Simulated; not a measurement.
# H: varying the input, part 2 of 2

Aim: change settings of a sound input for H at random, sound and unsound, see how each run ends, and step back from each failure until it runs.

DFT PBE, scalar-relativistic, plane waves, PAW for the reference; the trials change it, as their inputs show. Earlier steps stand in the parts before.

These settings were drawn at random to show what each does; none of the numbers is a converged property of the crystal.

The input of step 2, to which the differences refer:

```yaml
crystal:
  lattice:
    - [2.6496387389, 0.0, 0.0]
    - [0.0, 2.6496387389, 0.0]
    - [0.0, 0.0, 0.98049292]
  atoms:
    - { symbol: H, position: [0.0, 0.0, 0.5] }
basis:
  ecutwfc: 420
kpoints:
  mp_grid: { grid: [8, 8, 22] }
hamiltonian:
  xc: pbe
scf:
  occupations: { method: gaussian, width: 0.1 }
output:
  forces: true
  stress: true
  eigenvalues: true
```

## 13. Trial 7

Edit input.yaml of step 2 so:

```diff
@@ -7,6 +7,7 @@
     - { symbol: H, position: [0.0, 0.0, 0.5] }
+total_charge: -2
 basis:
-  ecutwfc: 420
+  ecutwfc: "20 Ry"
 kpoints:
-  mp_grid: { grid: [8, 8, 22] }
+  mp_grid: { grid: [4, 4, 10] }
 hamiltonian:
@@ -15,2 +16,4 @@
   occupations: { method: gaussian, width: 0.1 }
+  mixing: { beta: 0.9, ndim: 3 }
+  max_iter: 62
 output:
```

On the command line:

```bash
$ dft run input.yaml --threads 1 --pin off --max-ram 1331MiB --backend cpu --events-out ev --progress --plain --runs-dir out
```

Output, cut to the lines that bear on the results:

```text
Warning: basis.ecutwfc = 272.11386245988 eV is below the records' recommended 420 eV, and the density's cutoff is lower with it unless basis.ecutrho_ratio is high enough to keep the records' density cutoff: compare with a run at a higher cutoff
Warning: RAYON_NUM_THREADS=1 ignored (pool sized by the plan → 1); use --threads N
[...]
Pseudopotentials: kind: paw
Pseudopotential: H, paw, valence charge 1, recommended cutoff 420 eV (normal), H.paw
Functional definition: PBE
[...]
Crystal: 1 atoms, lattice volume = 6.884 Å³
Basis set: ecut = 272.11386245988 eV, 79 PW (Γ), exchange–correlation on 30×30×16 points (8 copies of the dense FFT grid, shifted against one another)
Bands: 6, of which v1, the nominal top of the filled ones, is band 2 counted from 1 (1 counted from 0)
Symmetry: 16 space group operations
Space group: P4/mmm (ITA 123), of the structure as read, at distance tolerance 1.9e-5 Å
k-points: 36 of 160
[...]
SCF iter   1: F=—  HF=-24.360263 eV  |F-HF|=—  |Δ(HF+E_count)|=         —  Δρ=6.95e-1  dr2=4.20e1  ethr=1.77e-3  ⟨swp⟩=3.3  Hψ=1298  notcnv=0
[...]
SCF iter   8: F=-6.739221 eV  HF=-6.739221 eV  |F-HF|=4.40e-11  |Δ(HF+E_count)|=   8.14e-8  Δρ=3.16e-6  dr2=2.34e-10  ethr=3.33e-9  ⟨swp⟩=5.1  Hψ=1395  notcnv=0
[...]
SCF converged after 8 iterations
Free energy (F): -6.739221 eV
[...]
E sigma→0 (E₀):  -6.738428 eV
Entropy (-TS):   -0.001586 eV (-1.586 meV/atom)
Fermi energy:    9.274448 eV
[...]
--- Forces (eV/Å), atoms counted from 1 ---
  atom   1  H      0.00000000     0.00000000     0.00000000
[...]
--- Stress (GPa, compression-positive) ---
      130.861190       0.000000       0.000000
        0.000000     130.861190       0.000000
        0.000000       0.000000      88.951878
  P = ⅓ Tr σ = 116.8914 GPa (1168.914 kbar)
--- Band table (eV; the first three rows and the last of 36) ---
  k-point 0: bands = ["-15.0509", "3.4292", "10.1249", "10.1249", "11.7388", "29.0016"]
[...]
```

Run time: 0.62 s. Hardware: 1 thread of an x86-64 CPU, shared host; peak memory 0.25 GiB.

The run converges in 8 SCF iterations on 36 irreducible k-points: pressure 117 GPa (with the neutralising background of the charged cell), no gap on the mesh. It warns that the cutoff lies under the recommended one.

## 14. Trial 8

input.yaml

```yaml
crystal:
  lattice:
    - [2.6496387389, 0.0, 0.0]
    - [0.0, 2.6496387389, 0.0]
    - [0.0, 0.0, 0.98049292]
  atoms:
    - { symbol: H, position: [0.0, 0.0, 0.5] }
basis: {}
kpoints:
  mp_grid: { grid: [8, 8, 22] }
hamiltonian:
  xc: rpbe
  dispersion: vdw-df
scf:
  occupations: { method: tetrahedron_uncorrected }
  max_iter: 85
output:
  forces: true
  stress: true
  eigenvalues: true
```

On the command line:

```bash
$ dft run input.yaml --threads 1 --pin off --max-ram 1331MiB --backend cpu --events-out ev --progress --plain --runs-dir out
```

Output:

```text
Error: YAML parse error: error: line 13 column 15: hamiltonian.dispersion: `vdw-df` is not `none`, `rvv10`, `d3bj`, `d3bjatm`, `d4` or a map `{method: …, s8: …, a1: …, a2_bohr: …}` (numbers without units, a2 in bohr) or `{method: …, functional: …}`
  --> <input>:13:15
   |
11 | hamiltonian:
12 |   xc: rpbe
13 |   dispersion: vdw-df
   |               ^ hamiltonian.dispersion: `vdw-df` is not `none`, `rvv10`, `d3bj`, `d3bjatm`, `d4` or a map `{method: …, s8: …, a1: …, a2_bohr: …}` (numbers without units, a2 in bohr) or `{method: …, functional: …}`
14 | scf:
15 |   occupations: { method: tetrahedron_uncorrected }
   |
```

It took 0.02 s on 1 thread, shared host; peak memory 0.05 GiB.

The program refuses the input.

## 15. Trial 8, with the dispersion correction set back

Edit input.yaml of step 14 so:

```diff
@@ -12,3 +12,2 @@
   xc: rpbe
-  dispersion: vdw-df
 scf:
```

On the command line:

```bash
$ dft run input.yaml --threads 1 --pin off --max-ram 1331MiB --backend cpu --events-out ev --progress --plain --runs-dir out
```

Output, cut to the lines that bear on the results:

```text
Warning: RAYON_NUM_THREADS=1 ignored (pool sized by the plan → 1); use --threads N
[...]
Pseudopotentials: kind: paw
Pseudopotential: H, paw, valence charge 1, recommended cutoff 420 eV (normal), H.paw
Functional definition: RPBE
[...]
Crystal: 1 atoms, lattice volume = 6.884 Å³
Basis set: ecut = 420 eV, 135 PW (Γ), exchange–correlation on 36×36×16 points (8 copies of the dense FFT grid, shifted against one another)
Bands: 5, of which v1, the nominal top of the filled ones, is band 1 counted from 1 (0 counted from 0)
Symmetry: 16 space group operations
Space group: P4/mmm (ITA 123), of the structure as read, at distance tolerance 1.9e-5 Å
k-points: 180 of 1408
[...]
SCF iter   1: F=—  HF=-15.533705 eV  |F-HF|=—  |Δ(HF+E_count)|=         —  Δρ=1.05e-2  dr2=7.82e-3  ethr=1.77e-3  ⟨swp⟩=5.2  Hψ=9213  notcnv=0
[...]
SCF iter   6: F=-15.534010 eV  HF=-15.534010 eV  |F-HF|=1.43e-11  |Δ(HF+E_count)|=   1.78e-9  Δρ=2.64e-7  dr2=4.47e-12  ethr=2.19e-11  ⟨swp⟩=1.0  Hψ=4003  notcnv=0
[...]
SCF converged after 6 iterations
Free energy (F): -15.534010 eV
[...]
E sigma→0 (E₀):  -15.534010 eV
Fermi energy:    -1.070568 eV
[...]
--- Forces (eV/Å), atoms counted from 1 ---
  atom   1  H      0.00000000    -0.00000000     0.00000000
[...]
--- Stress (GPa, compression-positive) ---
        3.073959       0.000000       0.000000
        0.000000       3.073959       0.000000
        0.000000       0.000000       3.862623
  P = ⅓ Tr σ = 3.3368 GPa (33.368 kbar)
--- Band table (eV; the first three rows and the last of 180) ---
  k-point 0: bands = ["-12.0541", "9.2182", "14.7585", "14.7585", "18.0924"]
[...]
```

It took 1.6 s on 1 thread of an x86-64 CPU, shared host; peak memory 0.26 GiB.

The run converges in 6 SCF iterations on 180 irreducible k-points: pressure 3.34 GPa, no gap on the mesh.

## 16. Results

The summary covers parts 1 to 2.

```
trial                                                                           keys drawn  first outcome                   set back  last run, energy against the reference (per atom)  its CPU time
    1                           the structure, the k-points, the solver, the spin settings      converged                       none                                           -104 meV        0.73 s
    2                             the wavefunction cutoff, the SCF limits, the occupations      converged                       none                                           13.0 meV         1.5 s
    3                                   the wavefunction cutoff, the occupations, the task        refused  the task, the occupations                                            140 meV         1.1 s
    4                                                          the charge, the occupations        refused                 the charge                                           0.00 meV         1.5 s
    5                                                             the k-points, the mixing        refused               the k-points                                           0.00 meV         1.7 s
    6              the structure, the wavefunction cutoff, the SCF limits, the occupations      converged                       none                                           6.24 meV         1.5 s
    7                        the charge, the wavefunction cutoff, the k-points, the mixing      converged                       none                                                n/a        0.57 s
    8  the dispersion correction, the wavefunction cutoff, the occupations, the functional        refused  the dispersion correction                                                n/a         1.5 s
```

Of the 8 drawn inputs in this table 4 converged at once. Energies (at zero smearing) are compared only where functional, U, dispersion, potentials, charge, fields and number of atoms are the reference's. Settings here are deliberately varied, not converged.
